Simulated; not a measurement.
# PbO2 (Plattnerite): a point defect seen from the nuclei (Sb on an O site)

Aim: the field gradients at and around a point defect: Sb on an O site in PbO2 (Plattnerite), cell charge -1. The cell is a supercell built from a structure deposited in the COD (listed for 75.1 GPa). Planned: a single point, then a relaxation, then r2SCAN, then a check of total_charge with width with method.

Method: DFT, PBE, plane-wave PAW, default files, scalar-relativistic, as far as a step names no other.

## 1. The starting structure

The structure is monoclinic, space group Cm (No. 8). The conventional cell has a = 16.370 Å, b = 6.538 Å, c = 10.596 Å, α = 90.00°, β = 130.34°, γ = 90.00°. Around Pb (site symmetry m) lie 1 Sb at 1.98 Å and 8 O at 2.09 to 2.40 Å. Pb (site symmetry m) is surrounded by 9 O at 1.98 to 2.40 Å. Pb (site symmetry 1) is surrounded by 9 O at 1.98 to 2.40 Å. Around Pb (site symmetry m) lie 8 O at 1.98 to 2.40 Å and 1 Sb at 2.10 Å. Only part of the 36 independent sites is listed.

As a file:

```
Pb Sb O
1.0
    -5.29800    3.26900    6.23900
     5.29800   -3.26900    6.23900
     5.29800    3.26900   -6.23900
Pb Sb O
16 1 31
Direct
  0.57050 0.57350 0.25300
  0.07050 0.07350 0.25300
  0.07050 0.57350 0.75300
  0.57050 0.07350 0.75300
  0.42950 0.42650 0.74700
  0.92950 0.92650 0.74700
  0.92950 0.42650 0.24700
  0.42950 0.92650 0.24700
  0.42950 0.68250 0.50300
  0.92950 0.18250 0.50300
  0.92950 0.68250 0.00300
  0.42950 0.18250 0.00300
  0.57050 0.31750 0.49700
  0.07050 0.81750 0.49700
  0.07050 0.31750 0.99700
  0.57050 0.81750 0.99700
  0.41850 0.47400 0.30550
  0.91850 0.97400 0.30550
  0.91850 0.47400 0.80550
  0.41850 0.97400 0.80550
  0.58150 0.52600 0.69450
  0.08150 0.02600 0.69450
  0.08150 0.52600 0.19450
  0.58150 0.02600 0.19450
  0.58150 0.88700 0.55550
  0.08150 0.38700 0.55550
  0.08150 0.88700 0.05550
  0.58150 0.38700 0.05550
  0.41850 0.11300 0.44450
  0.91850 0.61300 0.44450
  0.91850 0.11300 0.94450
  0.41850 0.61300 0.94450
  0.71400 0.35850 0.39450
  0.21400 0.85850 0.39450
  0.21400 0.35850 0.89450
  0.71400 0.85850 0.89450
  0.28600 0.64150 0.60550
  0.78600 0.14150 0.60550
  0.78600 0.64150 0.10550
  0.28600 0.14150 0.10550
  0.78600 0.68050 0.64450
  0.28600 0.18050 0.64450
  0.28600 0.68050 0.14450
  0.78600 0.18050 0.14450
  0.21400 0.31950 0.35550
  0.71400 0.81950 0.35550
  0.71400 0.31950 0.85550
  0.21400 0.81950 0.85550
```

Atom 17 of the input is the impurity.

## 2. Single point at the given positions

File input.yaml:

```yaml
crystal:
  lattice:
    - [-5.298, 3.269, 6.239]
    - [5.298, -3.269, 6.239]
    - [5.298, 3.269, -6.239]
  atoms:
    - { symbol: Pb, position: [0.5705, 0.5735, 0.253] }
    - { symbol: Pb, position: [0.0705, 0.0735, 0.253] }
    - { symbol: Pb, position: [0.0705, 0.5735, 0.753] }
    - { symbol: Pb, position: [0.5705, 0.0735, 0.753] }
    - { symbol: Pb, position: [0.4295, 0.4265, 0.747] }
    - { symbol: Pb, position: [0.9295, 0.9265, 0.747] }
    - { symbol: Pb, position: [0.9295, 0.4265, 0.247] }
    - { symbol: Pb, position: [0.4295, 0.9265, 0.247] }
    - { symbol: Pb, position: [0.4295, 0.6825, 0.503] }
    - { symbol: Pb, position: [0.9295, 0.1825, 0.503] }
    - { symbol: Pb, position: [0.9295, 0.6825, 0.003] }
    - { symbol: Pb, position: [0.4295, 0.1825, 0.003] }
    - { symbol: Pb, position: [0.5705, 0.3175, 0.497] }
    - { symbol: Pb, position: [0.0705, 0.8175, 0.497] }
    - { symbol: Pb, position: [0.0705, 0.3175, 0.997] }
    - { symbol: Pb, position: [0.5705, 0.8175, 0.997] }
    - { symbol: Sb, position: [0.4185, 0.474, 0.3055] }
    - { symbol: O, position: [0.9185, 0.974, 0.3055] }
    - { symbol: O, position: [0.9185, 0.474, 0.8055] }
    - { symbol: O, position: [0.4185, 0.974, 0.8055] }
    - { symbol: O, position: [0.5815, 0.526, 0.6945] }
    - { symbol: O, position: [0.0815, 0.026, 0.6945] }
    - { symbol: O, position: [0.0815, 0.526, 0.1945] }
    - { symbol: O, position: [0.5815, 0.026, 0.1945] }
    - { symbol: O, position: [0.5815, 0.887, 0.5555] }
    - { symbol: O, position: [0.0815, 0.387, 0.5555] }
    - { symbol: O, position: [0.0815, 0.887, 0.0555] }
    - { symbol: O, position: [0.5815, 0.387, 0.0555] }
    - { symbol: O, position: [0.4185, 0.113, 0.4445] }
    - { symbol: O, position: [0.9185, 0.613, 0.4445] }
    - { symbol: O, position: [0.9185, 0.113, 0.9445] }
    - { symbol: O, position: [0.4185, 0.613, 0.9445] }
    - { symbol: O, position: [0.714, 0.3585, 0.3945] }
    - { symbol: O, position: [0.214, 0.8585, 0.3945] }
    - { symbol: O, position: [0.214, 0.3585, 0.8945] }
    - { symbol: O, position: [0.714, 0.8585, 0.8945] }
    - { symbol: O, position: [0.286, 0.6415, 0.6055] }
    - { symbol: O, position: [0.786, 0.1415, 0.6055] }
    - { symbol: O, position: [0.786, 0.6415, 0.1055] }
    - { symbol: O, position: [0.286, 0.1415, 0.1055] }
    - { symbol: O, position: [0.786, 0.6805, 0.6445] }
    - { symbol: O, position: [0.286, 0.1805, 0.6445] }
    - { symbol: O, position: [0.286, 0.6805, 0.1445] }
    - { symbol: O, position: [0.786, 0.1805, 0.1445] }
    - { symbol: O, position: [0.214, 0.3195, 0.3555] }
    - { symbol: O, position: [0.714, 0.8195, 0.3555] }
    - { symbol: O, position: [0.714, 0.3195, 0.8555] }
    - { symbol: O, position: [0.214, 0.8195, 0.8555] }
total_charge: -1
kpoints:
  mp_grid: { grid: [3, 3, 3] }
scf:
  occupations: { method: fermi_dirac, width: 0.01 }
hamiltonian:
  xc: pbe
  pseudopotentials: { kind: paw }
output:
  forces: true
  stress: true
  populations: true
  efg:
    quadrupole_moments_barn: { Sb: -0.543, O: -0.02558 }
    contact_densities: true
```

Launch:

```console
dft run input.yaml --threads 4 --pin off --max-ram 8192MiB --backend cpu --events-out ev --progress --plain --runs-dir out
```

Log:

```text
Warning: RAYON_NUM_THREADS=4 ignored (pool sized by the plan → 4); use --threads N
Sb, Pb: output.efg is read without spin–orbit coupling, which moves field gradients at and beside such atoms by some per cent and up to a factor of two; PAW files take it under magnetization.noncollinear and magnetization.spin_orbit
Engine: dft, x86_64-unknown-linux-gnu
Pseudopotentials: kind: paw
Pseudopotential: Pb, paw, valence charge 14, recommended cutoff 420 eV (normal), Pb.paw
Pseudopotential: Sb, paw, valence charge 15, recommended cutoff 420 eV (normal), Sb.paw
Pseudopotential: O, paw, valence charge 6, recommended cutoff 420 eV (normal), O.paw
Functional definition: PBE
  parameter kappa = 0.804
  parameter beta = 0.06672455060314922
  exchange = pbe_x(kappa = kappa, mu = beta*pi^2/3)
  correlation = pbe_c(beta = beta)
Crystal: 48 atoms, lattice volume = 432.217 Å³
Basis set: ecut = 420 eV, 8459 PW (Γ), exchange–correlation on 120×120×120 points (8 copies of the dense FFT grid, shifted against one another)
Bands: 261, of which v1, the nominal top of the filled ones, is band 213 counted from 1 (212 counted from 0)
Symmetry: 2 space group operations
Space group: Cm (ITA 8), of the structure as read, at distance tolerance 7.6e-5 Å
k-points: 10 of 27 (time reversal used)
Non-local potential: Pb, projectors of the file, l = 0: 2, l = 1: 2, l = 2: 2, l = 3: 2
Non-local potential: Sb, projectors of the file, l = 0: 2, l = 1: 2, l = 2: 2, l = 3: 2
Non-local potential: O, projectors of the file, l = 0: 2, l = 1: 2, l = 2: 1
PAW form: soft (Blöchl's): semilocal exchange-correlation on the pseudo side does not see the compensation charge
PAW one-centre angular grid: Pb, 590 points (default); XC on 64 Gauss nodes
PAW one-centre angular grid: Sb, 590 points (default); XC on 64 Gauss nodes
PAW one-centre angular grid: O, 110 points (default); XC on 64 Gauss nodes
Initial density: superposition of atomic densities (neutral atoms scaled as one to the charged cell's electrons: chi_scale 0, normalization atom), corrected by the library's trained network
Initial wavefunctions: pseudopotential atomic-orbital guess
Functional: x = pbe(κ = 0.804, μ = 0.2195149727645171), c = pbe(β = 0.06672455060314922)
SCF iter   1: F=—  HF=-214448.900601 eV  |F-HF|=—  |Δ(HF+E_count)|=         —  Δρ=2.19e-2  dr2=4.06e0  ethr=1.77e-3  ⟨swp⟩=10.8  Hψ=16756  notcnv=0  defer=293
preconditioner: auto → Resta (q_TF=auto, 2.722 Å⁻¹)  ε∞=4.8  [insulator: Δε(μ)=0.686 eV  Ē_g=18.990 eV  σ=0.010 eV  W_gap=0.69  n_scr=150 (ndim 8)  ℏωp=36.9 eV  f_vac=0.000  D(μ)=5.64/eV (n_scr^D=24)  ε∞_Penn≈4.8]
SCF iter   2: F=—  HF=-214448.267143 eV  |F-HF|=—  |Δ(HF+E_count)|=   6.33e-1  Δρ=1.05e-2  dr2=1.22e0  ethr=9.53e-4  ⟨swp⟩=3.0  Hψ=3727  notcnv=0  defer=400
SCF iter   3: F=—  HF=-214448.043659 eV  |F-HF|=—  |Δ(HF+E_count)|=   2.23e-1  Δρ=2.67e-3  dr2=2.07e-2  ethr=2.87e-4  ⟨swp⟩=5.2  Hψ=4671  notcnv=0  defer=400
SCF iter   4: F=—  HF=-214448.034522 eV  |F-HF|=—  |Δ(HF+E_count)|=   9.14e-3  Δρ=6.47e-4  dr2=3.33e-3  ethr=4.86e-6  ⟨swp⟩=4.1  Hψ=6700  notcnv=0  defer=403
SCF iter   5: F=—  HF=-214448.033804 eV  |F-HF|=—  |Δ(HF+E_count)|=   7.18e-4  Δρ=1.69e-4  dr2=1.10e-4  ethr=7.82e-7  ⟨swp⟩=3.1  Hψ=4904  notcnv=0  defer=403
SCF iter   6: F=—  HF=-214448.033803 eV  |F-HF|=—  |Δ(HF+E_count)|=   4.58e-7  Δρ=3.74e-5  dr2=4.48e-6  ethr=2.58e-8  ⟨swp⟩=3.2  Hψ=5215  notcnv=0  defer=403
SCF iter   7: F=—  HF=-214448.034131 eV  |F-HF|=—  |Δ(HF+E_count)|=   3.27e-4  Δρ=9.68e-6  dr2=2.93e-7  ethr=1.05e-9  ⟨swp⟩=3.1  Hψ=5281  notcnv=0  defer=403
SCF iter   8: F=-214448.034131 eV  HF=-214448.034131 eV  |F-HF|=5.62e-9  |Δ(HF+E_count)|=   2.55e-8  Δρ=2.08e-6  dr2=1.60e-8  ethr=2.35e-11  ⟨swp⟩=21.8  Hψ=23459  notcnv=0
SCF 1 converged in 8 iterations: F = -214448.034131 eV  dr2 = 1.60e-8
SCF converged after 8 iterations
Free energy (F): -214448.034131 eV
Harris-Foulkes:  -214448.034131 eV  (|F-HF|=5.62e-9)
Internal energy: -214448.032417 eV  (E = F + TS)
E sigma→0 (E₀):  -214448.033274 eV
Entropy (-TS):   -0.001714 eV (-0.036 meV/atom)
Fermi energy:    19.331456 eV
--- Per-component energies (eV) ---
[... 15 lines left out ...]
--- Forces (eV/Å), atoms counted from 1 ---
  atom   1  Pb    -7.89954937     0.00000000    28.07345861
  atom   2  Pb    -0.01705553     0.00000000     1.22297397
  atom   3  Pb    -0.01036769     0.00000000     1.10082706
  atom   4  Pb    -0.12327393     0.00000000     1.33120822
  atom   5  Pb    -0.05663375     0.10485852    -0.90332336
  atom   6  Pb     0.26868916     0.07545652    -0.98816457
[... 42 lines left out ...]
  max |Σ_I F_I| component: 2.69e-5 eV/Å
--- Stress (GPa, compression-positive) ---
      117.122194      -0.000000      -1.765899
       -0.000000     107.861317      -0.000000
       -1.765898      -0.000000     128.889600
  P = ⅓ Tr σ = 117.9577 GPa (1179.577 kbar)
--- PAW observables at the nuclei: V_zz in 10²¹ V/m², potentials from the cell's mean, atoms counted from 1 ---
  atom   1  Pb V_zz =   -65.597146   η = 0.2655   by run symmetry: allowed
            electrostatic potential = -17491.585971 V   contact ρ = 16532123.591725 e/Å³
  atom   2  Pb V_zz =   -24.644611   η = 0.5667   by run symmetry: allowed
            electrostatic potential = -17491.703682 V   contact ρ = 16531281.320067 e/Å³
  atom   3  Pb V_zz =   -25.233841   η = 0.5953   by run symmetry: allowed
            electrostatic potential = -17491.759770 V   contact ρ = 16531297.237112 e/Å³
  atom   4  Pb V_zz =   -24.115832   η = 0.6405   by run symmetry: allowed
            electrostatic potential = -17491.745454 V   contact ρ = 16531282.302181 e/Å³
  atom   5  Pb V_zz =   -25.285736   η = 0.5218   by run symmetry: allowed
            electrostatic potential = -17491.808722 V   contact ρ = 16531286.909474 e/Å³
  atom   6  Pb V_zz =   -24.060364   η = 0.5001   by run symmetry: allowed
            electrostatic potential = -17491.738407 V   contact ρ = 16531292.536242 e/Å³
  atom   7  Pb V_zz =   -25.285736   η = 0.5218   by run symmetry: allowed
            electrostatic potential = -17491.808722 V   contact ρ = 16531286.909474 e/Å³
  atom   8  Pb V_zz =   -24.060364   η = 0.5001   by run symmetry: allowed
            electrostatic potential = -17491.738407 V   contact ρ = 16531292.536242 e/Å³
  atom   9  Pb V_zz =   -50.620817   η = 0.9629   by run symmetry: allowed
            electrostatic potential = -17492.031193 V   contact ρ = 16531909.523843 e/Å³
  atom  10  Pb V_zz =   -24.981936   η = 0.5003   by run symmetry: allowed
            electrostatic potential = -17491.789798 V   contact ρ = 16531310.628882 e/Å³
  atom  11  Pb V_zz =   -24.525144   η = 0.5962   by run symmetry: allowed
            electrostatic potential = -17491.779165 V   contact ρ = 16531275.622077 e/Å³
  atom  12  Pb V_zz =   -25.288201   η = 0.6281   by run symmetry: allowed
            electrostatic potential = -17491.683316 V   contact ρ = 16531288.901987 e/Å³
  atom  13  Pb V_zz =   -45.661751   η = 0.2826   by run symmetry: allowed
            electrostatic potential = -17491.937020 V   contact ρ = 16531819.045676 e/Å³
  atom  14  Pb V_zz =   -25.021221   η = 0.5756   by run symmetry: allowed
            electrostatic potential = -17491.715092 V   contact ρ = 16531284.755527 e/Å³
  atom  15  Pb V_zz =   -45.661751   η = 0.2826   by run symmetry: allowed
            electrostatic potential = -17491.937020 V   contact ρ = 16531819.045676 e/Å³
  atom  16  Pb V_zz =   -25.021221   η = 0.5756   by run symmetry: allowed
            electrostatic potential = -17491.715092 V   contact ρ = 16531284.755527 e/Å³
  atom  17  Sb V_zz =   -10.211132   η = 0.9160   by run symmetry: allowed   C_q = +134.0689 MHz
            electrostatic potential = -8421.841145 V   contact ρ = 1350136.276204 e/Å³
  atom  18  O  V_zz =    +4.311201   η = 0.8263   by run symmetry: allowed   C_q = -2.6666 MHz
            electrostatic potential = -638.648158 V   contact ρ = 2159.199398 e/Å³
  atom  19  O  V_zz =    -5.450703   η = 0.8314   by run symmetry: allowed   C_q = +3.3714 MHz
            electrostatic potential = -638.921834 V   contact ρ = 2159.021794 e/Å³
  atom  20  O  V_zz =    +4.144878   η = 0.9151   by run symmetry: allowed   C_q = -2.5637 MHz
            electrostatic potential = -638.614944 V   contact ρ = 2159.204577 e/Å³
  atom  21  O  V_zz =    +6.160629   η = 0.4250   by run symmetry: allowed   C_q = -3.8105 MHz
            electrostatic potential = -639.383910 V   contact ρ = 2159.432625 e/Å³
  atom  22  O  V_zz =    +3.973472   η = 0.9797   by run symmetry: allowed   C_q = -2.4577 MHz
            electrostatic potential = -638.682860 V   contact ρ = 2159.156735 e/Å³
  atom  23  O  V_zz =    +6.160629   η = 0.4250   by run symmetry: allowed   C_q = -3.8105 MHz
            electrostatic potential = -639.383910 V   contact ρ = 2159.432625 e/Å³
  atom  24  O  V_zz =    +3.973472   η = 0.9797   by run symmetry: allowed   C_q = -2.4577 MHz
            electrostatic potential = -638.682860 V   contact ρ = 2159.156735 e/Å³
  atom  25  O  V_zz =    +3.340866   η = 0.6805   by run symmetry: allowed   C_q = -2.0664 MHz
            electrostatic potential = -638.932916 V   contact ρ = 2159.129165 e/Å³
  atom  26  O  V_zz =    +3.909429   η = 0.9493   by run symmetry: allowed   C_q = -2.4181 MHz
            electrostatic potential = -638.701439 V   contact ρ = 2159.320136 e/Å³
  atom  27  O  V_zz =    +3.945592   η = 0.8859   by run symmetry: allowed   C_q = -2.4404 MHz
            electrostatic potential = -638.655850 V   contact ρ = 2159.370267 e/Å³
  atom  28  O  V_zz =    +5.369115   η = 0.2112   by run symmetry: allowed   C_q = -3.3209 MHz
            electrostatic potential = -638.853690 V   contact ρ = 2158.907726 e/Å³
  atom  29  O  V_zz =    +3.674602   η = 0.9113   by run symmetry: allowed   C_q = -2.2728 MHz
            electrostatic potential = -638.778318 V   contact ρ = 2159.047523 e/Å³
  atom  30  O  V_zz =    +4.274616   η = 0.8389   by run symmetry: allowed   C_q = -2.6439 MHz
            electrostatic potential = -638.695304 V   contact ρ = 2159.054672 e/Å³
  atom  31  O  V_zz =    +3.674602   η = 0.9113   by run symmetry: allowed   C_q = -2.2728 MHz
            electrostatic potential = -638.778318 V   contact ρ = 2159.047523 e/Å³
  atom  32  O  V_zz =    +4.274616   η = 0.8389   by run symmetry: allowed   C_q = -2.6439 MHz
            electrostatic potential = -638.695304 V   contact ρ = 2159.054672 e/Å³
  atom  33  O  V_zz =    -4.192221   η = 0.1843   by run symmetry: allowed   C_q = +2.5930 MHz
            electrostatic potential = -639.528131 V   contact ρ = 2159.444758 e/Å³
  atom  34  O  V_zz =    +0.868542   η = 0.9015   by run symmetry: allowed   C_q = -0.5372 MHz
            electrostatic potential = -639.077457 V   contact ρ = 2159.053229 e/Å³
  atom  35  O  V_zz =    -4.192221   η = 0.1843   by run symmetry: allowed   C_q = +2.5930 MHz
            electrostatic potential = -639.528131 V   contact ρ = 2159.444758 e/Å³
  atom  36  O  V_zz =    +0.868542   η = 0.9015   by run symmetry: allowed   C_q = -0.5372 MHz
            electrostatic potential = -639.077457 V   contact ρ = 2159.053229 e/Å³
  atom  37  O  V_zz =    +1.352161   η = 0.9377   by run symmetry: allowed   C_q = -0.8363 MHz
            electrostatic potential = -639.204770 V   contact ρ = 2158.971965 e/Å³
  atom  38  O  V_zz =    +0.285146   η = 0.6106   by run symmetry: allowed   C_q = -0.1764 MHz
            electrostatic potential = -639.053663 V   contact ρ = 2159.032015 e/Å³
  atom  39  O  V_zz =    +0.896715   η = 0.5129   by run symmetry: allowed   C_q = -0.5546 MHz
            electrostatic potential = -639.097589 V   contact ρ = 2159.272499 e/Å³
  atom  40  O  V_zz =    +3.809097   η = 0.0594   by run symmetry: allowed   C_q = -2.3560 MHz
            electrostatic potential = -639.533624 V   contact ρ = 2159.135426 e/Å³
  atom  41  O  V_zz =    +3.592131   η = 0.5095   by run symmetry: allowed   C_q = -2.2218 MHz
            electrostatic potential = -639.300033 V   contact ρ = 2159.484103 e/Å³
  atom  42  O  V_zz =    +0.771884   η = 0.7398   by run symmetry: allowed   C_q = -0.4774 MHz
            electrostatic potential = -639.086172 V   contact ρ = 2159.113085 e/Å³
  atom  43  O  V_zz =    +3.592131   η = 0.5095   by run symmetry: allowed   C_q = -2.2218 MHz
            electrostatic potential = -639.300033 V   contact ρ = 2159.484103 e/Å³
  atom  44  O  V_zz =    +0.771884   η = 0.7398   by run symmetry: allowed   C_q = -0.4774 MHz
            electrostatic potential = -639.086172 V   contact ρ = 2159.113085 e/Å³
  atom  45  O  V_zz =    +2.155188   η = 0.2353   by run symmetry: allowed   C_q = -1.3330 MHz
            electrostatic potential = -639.269341 V   contact ρ = 2159.104439 e/Å³
  atom  46  O  V_zz =    -0.322030   η = 0.5291   by run symmetry: allowed   C_q = +0.1992 MHz
            electrostatic potential = -639.094357 V   contact ρ = 2158.917138 e/Å³
  atom  47  O  V_zz =    +1.095595   η = 0.1389   by run symmetry: allowed   C_q = -0.6776 MHz
            electrostatic potential = -639.164888 V   contact ρ = 2159.204031 e/Å³
  atom  48  O  V_zz =    -0.654744   η = 0.6790   by run symmetry: allowed   C_q = +0.4050 MHz
            electrostatic potential = -639.086717 V   contact ρ = 2159.183147 e/Å³
--- Band table (eV; the first three rows and the last of 10) ---
[... 4 lines left out ...]
--- Löwdin populations: 48 sites ---
  site symbol       q [e]
[... 48 lines left out ...]
  spilling = 0.008077 (of n_electrons = 426.000000)
```

Wall time 26 s (4 threads of AMD EPYC 9R45 (Zen 5), shared host); peak memory 2.9 GiB.

The run ends with no gap over 0.1 eV on the mesh, largest force 29.164 eV/Å, pressure 118.0 GPa.

The printed gradients, by site: 11 of 36, those nearest the defect, the farthest of each element and the two largest gradients.

```
site   atoms  distance from the defect (Å)  V_zz (10²¹ V/m²)     η    C_Q (MHz)
  Sb      17                          0.00            -10.21  0.92  134 (¹²¹Sb)
 Pb1       1                          1.98             -65.6  0.27            –
 Pb9       9                          2.10             -50.6  0.96            –
Pb13  13, 15                          2.13             -45.7  0.28            –
 O41  41, 43                          2.39              3.59  0.51  -2.22 (¹⁷O)
 O33  33, 35                          2.43             -4.19  0.18   2.59 (¹⁷O)
 O21  21, 23                          2.45              6.16  0.43  -3.81 (¹⁷O)
 O45      45                          2.61              2.16  0.24  -1.33 (¹⁷O)
 O40      40                          2.69              3.81  0.06  -2.36 (¹⁷O)
 Pb4       4                          5.11             -24.1  0.64            –
 O18      18                          6.23              4.31  0.83  -2.67 (¹⁷O)
```

Conventions: |V_zz| ≥ |V_yy| ≥ |V_xx|, η = (V_xx − V_yy)/V_zz, C_Q = eQV_zz/h. Quadrupole moments are those of Pyykkö's year-2017 table. A dash under C_Q marks elements without a common quadrupolar isotope.

Direction of the V_zz axis (Cartesian unit vector):

| site | atom | x | y | z |
| --- | --- | --- | --- | --- |
| Pb1 | 1 | -0.16 | 0.00 | 0.99 |
| Pb2 | 2 | -0.22 | 0.00 | 0.98 |
| Pb3 | 3 | -0.21 | 0.00 | 0.98 |
| Pb4 | 4 | -0.19 | 0.00 | 0.98 |
| Pb5 | 5 | -0.18 | 0.01 | 0.98 |
| Pb6 | 6 | -0.26 | 0.02 | 0.97 |
| Pb10 | 10 | 0.20 | 0.00 | 0.98 |
| Pb11 | 11 | 0.18 | 0.00 | 0.98 |
| Pb12 | 12 | 0.17 | 0.00 | 0.99 |

(Part 1 of 4 ends here.)
